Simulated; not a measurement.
# C₂H₁₁InOSi: a few steps of dynamics

Aim: follow C₂H₁₁InOSi for 20 steps with a Langevin thermostat (300 K) and see how far bonds stretch and how energy moves between motion and potential.

Program: an electronic-structure code, Gaussian basis. Level of theory: r2SCAN/def2-SVP. These are calculated values, not measurements.

## 1. The geometry

The geometry comes from an earlier relaxation with PBE0-D4 in a triple-zeta def2 set; it is a stationary point, not always the lowest conformer. In takes the def2 core potential; no spin-orbit term is included.

SMILES `[CH3][InH-]([CH3])[OH+][SiH3]`, 16 atoms, charge 0, spin multiplicity 1.

Atoms are counted from 1 here; the program's logs count them from 0.

Bond lengths: C1–In2 2.161 Å, C1–H6 1.092 Å, C1–H7 1.093 Å, C1–H8 1.091 Å, In2–C3 2.168 Å, In2–O4 2.478 Å, In2–H9 1.746 Å, C3–H10 1.093 Å, C3–H11 1.092 Å, C3–H12 1.092 Å, O4–Si5 1.671 Å, O4–H13 0.960 Å, Si5–H14 1.483 Å, Si5–H15 1.477 Å, Si5–H16 1.484 Å. Angles: In2–C1–H6 110.8°, In2–C1–H7 110.4°, In2–C1–H8 110.8°, H6–C1–H7 107.9°, H6–C1–H8 108.9°, H7–C1–H8 107.9°, C1–In2–C3 119.9°, C1–In2–O4 97.6°, C1–In2–H9 120.0°, C3–In2–O4 94.2°, C3–In2–H9 118.9°, O4–In2–H9 89.0°, In2–C3–H10 110.0°, In2–C3–H11 111.4°, In2–C3–H12 111.2°, H10–C3–H11 107.6°, H10–C3–H12 107.5°, H11–C3–H12 108.9° and more.

Geometry (Å):

```tsv
atom	x (Å)	y (Å)	z (Å)
C1	-0.3957	2.3082	-0.9435
In2	0.9234	1.0097	0.1726
C3	1.8233	-0.7093	-0.7956
O4	-0.8228	-0.3204	1.3214
Si5	-1.4821	-1.7581	0.7824
H6	-0.9534	1.7434	-1.6931
H7	0.1781	3.0800	-1.4625
H8	-1.1033	2.8060	-0.2783
H9	1.5270	1.5102	1.7330
H10	2.7664	-0.4213	-1.2670
H11	1.1741	-1.1138	-1.5750
H12	2.0441	-1.4986	-0.0738
H13	-0.6894	-0.2061	2.2654
H14	-0.5762	-2.8933	1.0836
H15	-1.6468	-1.5791	-0.6745
H16	-2.7894	-1.9801	1.4493
```

## 2. The run

Contents of in.yaml:

```yaml
crystal:
  periodic: [false, false, false]
  atoms:
    - {symbol: C, position_ang: [-0.395740, 2.308162, -0.943507]}
    - {symbol: In, position_ang: [0.923395, 1.009677, 0.172616]}
    - {symbol: C, position_ang: [1.823340, -0.709274, -0.795555]}
    - {symbol: O, position_ang: [-0.822849, -0.320371, 1.321365]}
    - {symbol: Si, position_ang: [-1.482068, -1.758141, 0.782364]}
    - {symbol: H, position_ang: [-0.953370, 1.743365, -1.693064]}
    - {symbol: H, position_ang: [0.178081, 3.079956, -1.462455]}
    - {symbol: H, position_ang: [-1.103254, 2.806017, -0.278314]}
    - {symbol: H, position_ang: [1.526958, 1.510244, 1.733007]}
    - {symbol: H, position_ang: [2.766377, -0.421301, -1.267037]}
    - {symbol: H, position_ang: [1.174066, -1.113770, -1.574970]}
    - {symbol: H, position_ang: [2.044068, -1.498574, -0.073786]}
    - {symbol: H, position_ang: [-0.689366, -0.206057, 2.265386]}
    - {symbol: H, position_ang: [-0.576197, -2.893318, 1.083563]}
    - {symbol: H, position_ang: [-1.646804, -1.579073, -0.674518]}
    - {symbol: H, position_ang: [-2.789436, -1.980142, 1.449305]}
basis:
  gaussian: {orbitals: def2-SVP}
hamiltonian: {xc: {name: r2SCAN}}
md: {timestep: 1 fs, n_steps: 20, ensemble: nvt_langevin, temperature: 300, initial_velocities: maxwell_boltzmann, friction: 0.01, seed: 497}
```

Run with:

```bash
$ dft run in.yaml --threads 4 --pin off --events-out ev --progress --plain --max-ram 11315MiB
```

The program printed:

```text
Functional definition: r2SCAN
  name "r2SCAN"
  cite "Furness, Kaplan, Ning, Perdew & Sun, J. Phys. Chem. Lett. 11, 8208 (2020) doi:10.1021/acs.jpclett.0c02405"
  cite "Furness, Kaplan, Ning, Perdew & Sun, J. Phys. Chem. Lett. 11, 9248 (2020) doi:10.1021/acs.jpclett.0c03077"
  parent r2scan
  parameter k0 = 0.174
  parameter k1 = 0.065
  parameter a1 = 4.9479
  exchange = r2scan_x(k0 = k0, k1 = k1, a1 = a1)
  correlation = r2scan_c
1609 factors; their error is unknown
mean field evaluation 1: about -17329.0730 eV, gradient 8.3e1 eV
mean field evaluation 2: about -17306.2259 eV, gradient 1.2e2 eV
mean field evaluation 4: about -17344.9753 eV, gradient 9.0e0 eV
mean field evaluation 8: about -17345.1526 eV, gradient 2.9e-1 eV
mean field evaluation 16: about -17345.0905 eV, gradient 2.2e-4 eV
mean field -17345.09053265 eV, -637.4203201504 hartree, gradient 1.1e-5 eV, S^2 0.000000; 0 other end points of the search recorded, 0 dependent functions left out
the calculation of the forces begins
reference -17345.09054908 eV, -637.4203207542 hartree; 33, 33 occupied and 108, 108 virtual orbitals, 1609 factors
md step     0: t =     0.00 fs  T =   281.3 K  F+E_penalty+E_count = -17345.09053265 eV  E_kin = 0.581670 eV  (29 SCF iters)
these checks for a lower state are left out or cut short: starts, cluster_reference, orbital_swaps, neighbouring_geometries, increment
1609 factors; their error is unknown
mean field -17345.06103805 eV, -637.4192362437 hartree, gradient 1.9e-5 eV, S^2 0.000000; 0 other end points of the search recorded, 0 dependent functions left out
the calculation of the forces begins
reference -17345.06105448 eV, -637.4192368475 hartree; 33, 33 occupied and 108, 108 virtual orbitals, 1609 factors
md step     1: t =     1.00 fs  T =   271.9 K  F+E_penalty+E_count = -17345.06103805 eV  E_kin = 0.562400 eV  (30 SCF iters)
these checks for a lower state are left out or cut short: starts, cluster_reference, orbital_swaps, neighbouring_geometries, increment
1609 factors; their error is unknown
mean field evaluation 32: about -17344.9652 eV, gradient 1.9e-5 eV
mean field -17344.96515751 eV, -637.4157126987 hartree, gradient 1.9e-5 eV, S^2 0.000000; 0 other end points of the search recorded, 0 dependent functions left out
the calculation of the forces begins
reference -17344.96517393 eV, -637.4157133023 hartree; 33, 33 occupied and 108, 108 virtual orbitals, 1609 factors
md step     2: t =     2.00 fs  T =   220.9 K  F+E_penalty+E_count = -17344.96515751 eV  E_kin = 0.456841 eV  (30 SCF iters)
these checks for a lower state are left out or cut short: starts, cluster_reference, orbital_swaps, neighbouring_geometries, increment
1609 factors; their error is unknown
mean field -17344.88610986 eV, -637.4128077514 hartree, gradient 1.9e-5 eV, S^2 0.000000; 0 other end points of the search recorded, 0 dependent functions left out
the calculation of the forces begins
reference -17344.88612628 eV, -637.4128083547 hartree; 33, 33 occupied and 108, 108 virtual orbitals, 1609 factors
md step     3: t =     3.00 fs  T =   174.6 K  F+E_penalty+E_count = -17344.88610986 eV  E_kin = 0.361171 eV  (30 SCF iters)
these checks for a lower state are left out or cut short: starts, cluster_reference, orbital_swaps, neighbouring_geometries, increment
1609 factors; their error is unknown
mean field -17344.85896054 eV, -637.4118100321 hartree, gradient 1.9e-5 eV, S^2 0.000000; 0 other end points of the search recorded, 0 dependent functions left out
the calculation of the forces begins
reference -17344.85897694 eV, -637.4118106349 hartree; 33, 33 occupied and 108, 108 virtual orbitals, 1609 factors
md step     4: t =     4.00 fs  T =   175.4 K  F+E_penalty+E_count = -17344.85896054 eV  E_kin = 0.362689 eV  (30 SCF iters)
these checks for a lower state are left out or cut short: starts, cluster_reference, orbital_swaps, neighbouring_geometries, increment
1609 factors; their error is unknown
mean field -17344.86860761 eV, -637.4121645555 hartree, gradient 1.9e-5 eV, S^2 0.000000; 0 other end points of the search recorded, 0 dependent functions left out
the calculation of the forces begins
reference -17344.86862400 eV, -637.4121651578 hartree; 33, 33 occupied and 108, 108 virtual orbitals, 1609 factors
md step     5: t =     5.00 fs  T =   171.9 K  F+E_penalty+E_count = -17344.86860761 eV  E_kin = 0.355419 eV  (30 SCF iters)
these checks for a lower state are left out or cut short: starts, cluster_reference, orbital_swaps, neighbouring_geometries, increment
1609 factors; their error is unknown
mean field -17344.88227972 eV, -637.4126669964 hartree, gradient 1.8e-5 eV, S^2 0.000000; 0 other end points of the search recorded, 0 dependent functions left out
the calculation of the forces begins
reference -17344.88229610 eV, -637.4126675983 hartree; 33, 33 occupied and 108, 108 virtual orbitals, 1609 factors
md step     6: t =     6.00 fs  T =   185.1 K  F+E_penalty+E_count = -17344.88227972 eV  E_kin = 0.382742 eV  (30 SCF iters)
these checks for a lower state are left out or cut short: starts, cluster_reference, orbital_swaps, neighbouring_geometries, increment
1609 factors; their error is unknown
mean field evaluation 64: about -17344.8699 eV, gradient 1.8e-1 eV
mean field -17344.86993309 eV, -637.4122132659 hartree, gradient 2.1e-5 eV, S^2 0.000000; 0 other end points of the search recorded, 0 dependent functions left out
the calculation of the forces begins
reference -17344.86994945 eV, -637.4122138673 hartree; 33, 33 occupied and 108, 108 virtual orbitals, 1609 factors
md step     7: t =     7.00 fs  T =   185.2 K  F+E_penalty+E_count = -17344.86993309 eV  E_kin = 0.383078 eV  (30 SCF iters)
these checks for a lower state are left out or cut short: starts, cluster_reference, orbital_swaps, neighbouring_geometries, increment
1609 factors; their error is unknown
mean field -17344.84726696 eV, -637.4113803009 hartree, gradient 2.2e-5 eV, S^2 0.000000; 0 other end points of the search recorded, 0 dependent functions left out
the calculation of the forces begins
reference -17344.84728332 eV, -637.4113809021 hartree; 33, 33 occupied and 108, 108 virtual orbitals, 1609 factors
md step     8: t =     8.00 fs  T =   165.6 K  F+E_penalty+E_count = -17344.84726696 eV  E_kin = 0.342446 eV  (30 SCF iters)
these checks for a lower state are left out or cut short: starts, cluster_reference, orbital_swaps, neighbouring_geometries, increment
1609 factors; their error is unknown
mean field -17344.85233078 eV, -637.4115663931 hartree, gradient 2.4e-5 eV, S^2 0.000000; 0 other end points of the search recorded, 0 dependent functions left out
the calculation of the forces begins
reference -17344.85234714 eV, -637.4115669943 hartree; 33, 33 occupied and 108, 108 virtual orbitals, 1609 factors
md step     9: t =     9.00 fs  T =   170.2 K  F+E_penalty+E_count = -17344.85233078 eV  E_kin = 0.352018 eV  (30 SCF iters)
these checks for a lower state are left out or cut short: starts, cluster_reference, orbital_swaps, neighbouring_geometries, increment
1609 factors; their error is unknown
mean field -17344.88975726 eV, -637.4129417907 hartree, gradient 2.4e-5 eV, S^2 0.000000; 0 other end points of the search recorded, 0 dependent functions left out
the calculation of the forces begins
reference -17344.88977363 eV, -637.4129423923 hartree; 33, 33 occupied and 108, 108 virtual orbitals, 1609 factors
md step    10: t =    10.00 fs  T =   212.6 K  F+E_penalty+E_count = -17344.88975726 eV  E_kin = 0.439639 eV  (30 SCF iters)
these checks for a lower state are left out or cut short: starts, cluster_reference, orbital_swaps, neighbouring_geometries, increment
1609 factors; their error is unknown
mean field evaluation 96: about -17344.8994 eV, gradient 2.5e-5 eV
mean field -17344.89935779 eV, -637.4132946037 hartree, gradient 2.5e-5 eV, S^2 0.000000; 0 other end points of the search recorded, 0 dependent functions left out
the calculation of the forces begins
reference -17344.89937418 eV, -637.4132952059 hartree; 33, 33 occupied and 108, 108 virtual orbitals, 1609 factors
md step    11: t =    11.00 fs  T =   221.3 K  F+E_penalty+E_count = -17344.89935779 eV  E_kin = 0.457693 eV  (30 SCF iters)
these checks for a lower state are left out or cut short: starts, cluster_reference, orbital_swaps, neighbouring_geometries, increment
1609 factors; their error is unknown
mean field -17344.85147354 eV, -637.4115348899 hartree, gradient 2.3e-5 eV, S^2 0.000000; 0 other end points of the search recorded, 0 dependent functions left out
the calculation of the forces begins
reference -17344.85148995 eV, -637.4115354929 hartree; 33, 33 occupied and 108, 108 virtual orbitals, 1609 factors
md step    12: t =    12.00 fs  T =   194.0 K  F+E_penalty+E_count = -17344.85147354 eV  E_kin = 0.401290 eV  (30 SCF iters)
these checks for a lower state are left out or cut short: starts, cluster_reference, orbital_swaps, neighbouring_geometries, increment
1609 factors; their error is unknown
mean field -17344.78129413 eV, -637.4089558444 hartree, gradient 2.3e-5 eV, S^2 0.000000; 0 other end points of the search recorded, 0 dependent functions left out
the calculation of the forces begins
reference -17344.78131056 eV, -637.4089564480 hartree; 33, 33 occupied and 108, 108 virtual orbitals, 1609 factors
md step    13: t =    13.00 fs  T =   156.1 K  F+E_penalty+E_count = -17344.78129413 eV  E_kin = 0.322810 eV  (30 SCF iters)
these checks for a lower state are left out or cut short: starts, cluster_reference, orbital_swaps, neighbouring_geometries, increment
1609 factors; their error is unknown
mean field -17344.75286589 eV, -637.4079111256 hartree, gradient 2.3e-5 eV, S^2 0.000000; 0 other end points of the search recorded, 0 dependent functions left out
the calculation of the forces begins
reference -17344.75288233 eV, -637.4079117297 hartree; 33, 33 occupied and 108, 108 virtual orbitals, 1609 factors
md step    14: t =    14.00 fs  T =   146.4 K  F+E_penalty+E_count = -17344.75286589 eV  E_kin = 0.302797 eV  (30 SCF iters)
these checks for a lower state are left out or cut short: starts, cluster_reference, orbital_swaps, neighbouring_geometries, increment
1609 factors; their error is unknown
mean field -17344.79043808 eV, -637.4092918784 hartree, gradient 2.3e-5 eV, S^2 0.000000; 0 other end points of the search recorded, 0 dependent functions left out
the calculation of the forces begins
reference -17344.79045453 eV, -637.4092924826 hartree; 33, 33 occupied and 108, 108 virtual orbitals, 1609 factors
md step    15: t =    15.00 fs  T =   174.6 K  F+E_penalty+E_count = -17344.79043808 eV  E_kin = 0.361146 eV  (30 SCF iters)
these checks for a lower state are left out or cut short: starts, cluster_reference, orbital_swaps, neighbouring_geometries, increment
1609 factors; their error is unknown
mean field evaluation 128: about -17344.8531 eV, gradient 5.7e-5 eV
mean field -17344.85306500 eV, -637.4115933751 hartree, gradient 2.0e-5 eV, S^2 0.000000; 0 other end points of the search recorded, 0 dependent functions left out
the calculation of the forces begins
reference -17344.85308143 eV, -637.4115939789 hartree; 33, 33 occupied and 108, 108 virtual orbitals, 1609 factors
md step    16: t =    16.00 fs  T =   207.3 K  F+E_penalty+E_count = -17344.85306500 eV  E_kin = 0.428683 eV  (30 SCF iters)
these checks for a lower state are left out or cut short: starts, cluster_reference, orbital_swaps, neighbouring_geometries, increment
1609 factors; their error is unknown
mean field -17344.87653617 eV, -637.4124559247 hartree, gradient 2.1e-5 eV, S^2 0.000000; 0 other end points of the search recorded, 0 dependent functions left out
the calculation of the forces begins
reference -17344.87655259 eV, -637.4124565280 hartree; 33, 33 occupied and 108, 108 virtual orbitals, 1609 factors
md step    17: t =    17.00 fs  T =   219.6 K  F+E_penalty+E_count = -17344.87653617 eV  E_kin = 0.454257 eV  (30 SCF iters)
these checks for a lower state are left out or cut short: starts, cluster_reference, orbital_swaps, neighbouring_geometries, increment
1609 factors; their error is unknown
mean field -17344.84161351 eV, -637.4111725405 hartree, gradient 2.2e-5 eV, S^2 0.000000; 0 other end points of the search recorded, 0 dependent functions left out
the calculation of the forces begins
reference -17344.84162992 eV, -637.4111731437 hartree; 33, 33 occupied and 108, 108 virtual orbitals, 1609 factors
md step    18: t =    18.00 fs  T =   194.3 K  F+E_penalty+E_count = -17344.84161351 eV  E_kin = 0.401836 eV  (30 SCF iters)
these checks for a lower state are left out or cut short: starts, cluster_reference, orbital_swaps, neighbouring_geometries, increment
1609 factors; their error is unknown
mean field -17344.81542429 eV, -637.4102101045 hartree, gradient 2.3e-5 eV, S^2 0.000000; 0 other end points of the search recorded, 0 dependent functions left out
the calculation of the forces begins
reference -17344.81544071 eV, -637.4102107080 hartree; 33, 33 occupied and 108, 108 virtual orbitals, 1609 factors
1609 factors; their error is unknown
mean field evaluation 160: about -17344.8727 eV, gradient 3.7e-1 eV
mean field -17344.81542429 eV, -637.4102101045 hartree, gradient 2.3e-5 eV, S^2 0.000000; 1 other end points of the search recorded, 0 dependent functions left out
the calculation of the forces begins
reference -17344.81544071 eV, -637.4102107080 hartree; 33, 33 occupied and 108, 108 virtual orbitals, 1609 factors
md step    19: t =    19.00 fs  T =   190.4 K  F+E_penalty+E_count = -17344.81542429 eV  E_kin = 0.393789 eV  (30 SCF iters)
these checks for a lower state are left out or cut short: starts, cluster_reference, orbital_swaps, neighbouring_geometries, increment
1609 factors; their error is unknown
mean field -17344.85877260 eV, -637.4118031255 hartree, gradient 2.3e-5 eV, S^2 0.000000; 0 other end points of the search recorded, 0 dependent functions left out
the calculation of the forces begins
reference -17344.85878904 eV, -637.4118037296 hartree; 33, 33 occupied and 108, 108 virtual orbitals, 1609 factors
1609 factors; their error is unknown
mean field evaluation 192: about -17344.9207 eV, gradient 5.9e-2 eV
mean field -17344.85877260 eV, -637.4118031255 hartree, gradient 2.3e-5 eV, S^2 0.000000; 1 other end points of the search recorded, 0 dependent functions left out
the calculation of the forces begins
reference -17344.85878904 eV, -637.4118037296 hartree; 33, 33 occupied and 108, 108 virtual orbitals, 1609 factors
md step    20: t =    20.00 fs  T =   213.5 K  F+E_penalty+E_count = -17344.85877260 eV  E_kin = 0.441624 eV  (30 SCF iters)
Total energy: -17344.85878904 eV, -637.4118037296 hartree
Atom 0 at    -0.291711     2.312095    -0.961691 Å, force    -0.832777    -0.428287    -0.746570 eV/Å
Atom 1 at     0.889406     1.003184     0.160709 Å, force     0.680360    -1.007446     0.568521 eV/Å
Atom 2 at     1.670257    -0.815137    -0.849105 Å, force    -0.420294     0.384398     1.990399 eV/Å
Atom 3 at    -0.750510    -0.282522     1.346604 Å, force    -0.297743    -0.064718     0.322870 eV/Å
Atom 4 at    -1.434225    -1.769861     0.826731 Å, force    -0.704333     1.573862    -0.466680 eV/Å
Atom 5 at    -0.852880     1.756357    -1.734603 Å, force    -0.287326    -0.021591     0.308968 eV/Å
Atom 6 at     0.385498     2.883482    -1.560763 Å, force     0.843087     0.944897    -0.501116 eV/Å
Atom 7 at    -0.936422     2.991859    -0.416450 Å, force    -0.360890     0.281101     0.225379 eV/Å
Atom 8 at     1.604846     1.464739     1.693105 Å, force     0.043186     0.024705    -0.044071 eV/Å
Atom 9 at     2.613309    -0.572088    -1.280068 Å, force     1.111336     0.198704    -0.741170 eV/Å
Atom 10 at     0.999472    -1.229388    -1.566596 Å, force    -0.697899    -0.377108    -0.989030 eV/Å
Atom 11 at     1.858930    -1.572879    -0.067212 Å, force     0.016522     0.018029    -0.082201 eV/Å
Atom 12 at    -0.916465     0.075644     2.242689 Å, force     0.055517    -0.415292    -0.588974 eV/Å
Atom 13 at    -0.517489    -2.842997     1.028355 Å, force     0.822658    -0.953177     0.147215 eV/Å
Atom 14 at    -1.785908    -1.584234    -0.634841 Å, force     0.179745    -0.085893     0.498580 eV/Å
Atom 15 at    -2.665244    -1.983219     1.622800 Å, force    -0.151148    -0.072184     0.097879 eV/Å
Dipole moment:    -0.513915    -0.345381     0.301864 e Å
```

It took 87 s on 4 threads of Arm Neoverse V2, shared host.

## 3. Frames and traces

Step by step, with energies from the first frame:

```tsv
time (fs)	T (K)	potential (meV)	Si5–H14 (Å)
0.0	281	0.0	1.483
1.0	272	29.5	1.472
2.0	221	125.4	1.463
3.0	175	204.4	1.458
4.0	175	231.6	1.455
5.0	172	221.9	1.456
6.0	185	208.3	1.463
7.0	185	220.6	1.475
8.0	166	243.3	1.492
9.0	170	238.2	1.511
10.0	213	200.8	1.529
11.0	221	191.2	1.544
12.0	194	239.1	1.553
13.0	156	309.2	1.550
14.0	146	337.7	1.536
15.0	175	300.1	1.516
16.0	207	237.5	1.491
17.0	220	214.0	1.465
18.0	194	248.9	1.443
19.0	190	275.1	1.429
20.0	214	231.8	1.426
```

Positions (Å) and forces (eV/Å) at 20.0 fs:

```xyz
16

C    -0.292    2.312   -0.962   -0.833   -0.428   -0.747
In    0.889    1.003    0.161    0.680   -1.007    0.569
C     1.670   -0.815   -0.849   -0.420    0.384    1.990
O    -0.751   -0.283    1.347   -0.298   -0.065    0.323
Si   -1.434   -1.770    0.827   -0.704    1.574   -0.467
H    -0.853    1.756   -1.735   -0.287   -0.022    0.309
H     0.385    2.883   -1.561    0.843    0.945   -0.501
H    -0.936    2.992   -0.416   -0.361    0.281    0.225
H     1.605    1.465    1.693    0.043    0.025   -0.044
H     2.613   -0.572   -1.280    1.111    0.199   -0.741
H     0.999   -1.229   -1.567   -0.698   -0.377   -0.989
H     1.859   -1.573   -0.067    0.017    0.018   -0.082
H    -0.916    0.076    2.243    0.056   -0.415   -0.589
H    -0.517   -2.843    1.028    0.823   -0.953    0.147
H    -1.786   -1.584   -0.635    0.180   -0.086    0.499
H    -2.665   -1.983    1.623   -0.151   -0.072    0.098
```

## 4. What came out

```
                         quantity                          value
                           length             20 steps of 1.0 fs
temperature, first and last frame                     281, 214 K
         temperature, second half  mean 194 K, from 146 to 221 K
           swing of the potential                        338 meV
                 range of Si5–H14               1.426 to 1.553 Å
```

In words: From 281 K at the start the temperature swings between 146 and 281 K: with 16 atoms it has no steady value yet; energy flows between kinetic and potential parts, and any thermostat adds or takes heat. Si5–H14 swings most, by 0.13 Å; no bond breaks. A run of 20 fs gives no averages.
